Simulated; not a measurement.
# Ionising bromine step by step, Br⁷⁺ to Br²⁰⁺

Wanted: the ionisation ladder of bromine and its errors against NIST. Each value is a difference of total energies (Δ-SCF).

Program: a radial shooting solver on a logarithmic mesh, Libxc functionals. Level of theory: Dirac Kohn-Sham, PBE, spin-unpolarised, spherical densities, finite nucleus; open shells fill j = l - 1/2 first. These are calculated values, not measurements, unless marked.

### 1 The system

- element: bromine (Z = 35)
- charges: 7 to 20
- first configuration: [Ar] 3d10
- last configuration: [Ne] 3s2 3p3

### 2 Br⁷⁺, [Ar] 3d10

The run's settings:

```text
Z 35
configuration [Ar] 3d10
relativity Dirac
functional pbe,pbe
spin unpolarised
j_filling energy
nucleus finite rms 4.1629 fm
c 137.035999084
```

### 3 Br⁸⁺, [Ar] 3d9

Changes since step 2:

```diff
@@ -1,3 +1,3 @@
 Z 35
-configuration [Ar] 3d10
+configuration [Ar] 3d9
 relativity Dirac
```

### 4 Br⁹⁺, [Ar] 3d8

Changes since step 3:

```diff
@@ -1,3 +1,3 @@
 Z 35
-configuration [Ar] 3d9
+configuration [Ar] 3d8
 relativity Dirac
```

### 5 Br¹⁰⁺, [Ar] 3d7

Changes since step 4:

```diff
@@ -1,3 +1,3 @@
 Z 35
-configuration [Ar] 3d8
+configuration [Ar] 3d7 4s0 4p0
 relativity Dirac
```

### 6 Br¹¹⁺, [Ar] 3d6

Changes since step 5:

```diff
@@ -1,3 +1,3 @@
 Z 35
-configuration [Ar] 3d7 4s0 4p0
+configuration [Ar] 3d6
 relativity Dirac
```

### 7 Br¹²⁺, [Ar] 3d5

Changes since step 6:

```diff
@@ -1,3 +1,3 @@
 Z 35
-configuration [Ar] 3d6
+configuration [Ar] 3d5 4s0 4p0
 relativity Dirac
```

### 8 Br¹³⁺, [Ar] 3d4

Changes since step 7:

```diff
@@ -1,3 +1,3 @@
 Z 35
-configuration [Ar] 3d5 4s0 4p0
+configuration [Ar] 3d4
 relativity Dirac
```

### 9 Br¹⁴⁺, [Ar] 3d3

Changes since step 8:

```diff
@@ -1,3 +1,3 @@
 Z 35
-configuration [Ar] 3d4
+configuration [Ar] 3d3 4s0 4p0
 relativity Dirac
```

### 10 Br¹⁵⁺, [Ar] 3d2

Changes since step 9:

```diff
@@ -1,3 +1,3 @@
 Z 35
-configuration [Ar] 3d3 4s0 4p0
+configuration [Ar] 3d2
 relativity Dirac
```

### 11 Br¹⁶⁺, [Ar] 3d1

Changes since step 10:

```diff
@@ -1,3 +1,3 @@
 Z 35
-configuration [Ar] 3d2
+configuration [Ar] 3d1 4s0 4p0
 relativity Dirac
```

### 12 Br¹⁷⁺, [Ar]

Changes since step 11:

```diff
@@ -1,3 +1,3 @@
 Z 35
-configuration [Ar] 3d1 4s0 4p0
+configuration [Ar] 4s0 3d0
 relativity Dirac
```

### 13 Br¹⁸⁺, [Ne] 3s2 3p5

Changes since step 12:

```diff
@@ -1,3 +1,3 @@
 Z 35
-configuration [Ar] 4s0 3d0
+configuration [Ne] 3s2 3p5 4s0 3d0
 relativity Dirac
```

### 14 Br¹⁹⁺, [Ne] 3s2 3p4

Changes since step 13:

```diff
@@ -1,3 +1,3 @@
 Z 35
-configuration [Ne] 3s2 3p5 4s0 3d0
+configuration [Ne] 3s2 3p4
 relativity Dirac
```

### 15 Br²⁰⁺, [Ne] 3s2 3p3

Changes since step 14:

```diff
@@ -1,3 +1,3 @@
 Z 35
-configuration [Ne] 3s2 3p4
+configuration [Ne] 3s2 3p3
 relativity Dirac
```

Before running it: what results should come out? Wanted: for each run, species; configuration; Δ-SCF; −ε(HOMO); NIST; error.

**Answer**, as computed:

| species | configuration | Δ-SCF (eV) | −ε(HOMO) (eV) | NIST (eV) | error (%) |
| --- | --- | --- | --- | --- | --- |
| Br⁷⁺ | [Ar] 3d10 | 192.55 | 175.44 | 192.6 (exp.) | -0.0 |
| Br⁸⁺ | [Ar] 3d9 | 228.08 | 210.00 | 224 (theory) | +1.8 |
| Br⁹⁺ | [Ar] 3d8 | 265.50 | 246.48 | 261 (theory) | +1.7 |
| Br¹⁰⁺ | [Ar] 3d7 | 304.73 | 284.82 | 301 (theory) | +1.2 |
| Br¹¹⁺ | [Ar] 3d6 | 345.71 | 324.93 | 338 (theory) | +2.3 |
| Br¹²⁺ | [Ar] 3d5 | 388.40 | 366.78 | 393 (theory) | -1.2 |
| Br¹³⁺ | [Ar] 3d4 | 434.39 | 411.86 | 436 (theory) | -0.4 |
| Br¹⁴⁺ | [Ar] 3d3 | 480.53 | 457.19 | 481 (theory) | -0.1 |
| Br¹⁵⁺ | [Ar] 3d2 | 528.25 | 504.13 | 530 (theory) | -0.3 |
| Br¹⁶⁺ | [Ar] 3d1 | 577.50 | 552.62 | 577 (theory) | +0.1 |
| Br¹⁷⁺ | [Ar] | 717.77 | 694.57 | 716 (semi-emp.) | +0.2 |
| Br¹⁸⁺ | [Ne] 3s2 3p5 | 764.67 | 741.10 | 761 (semi-emp.) | +0.5 |
| Br¹⁹⁺ | [Ne] 3s2 3p4 | 812.28 | 788.36 | 810 (semi-emp.) | +0.3 |

What this shows: Reference values: NIST Atomic Spectra Database (exp. measured, semi-emp. semi-empirical, theory a theoretical value adopted there). Per unit of the charge left behind, the cost jumps most at Br¹⁷⁺ ([Ar]): from 577.50 to 717.77 eV. There the highest level belongs to another shell. The Δ-SCF values miss the measured or semi-empirical entries by +0.2 % in the signed mean; the largest miss is +0.5 % (Br¹⁸⁺). Minus the highest eigenvalue gives 91 to 97 % of the Δ-SCF value along the ladder. Spin polarisation and multiplet splitting are left out, so open shells lie too high by an amount that depends on their filling.

**Sources of the measured values.**

NIST Atomic Spectra Database reports: ionisation energy of Br⁷⁺ 192.61 ± 0.06 eV.

Run times: 14 timed runs behind this took 0.08 to 5.3 s of wall time each (median 0.1 s), on one thread (processor not recorded).
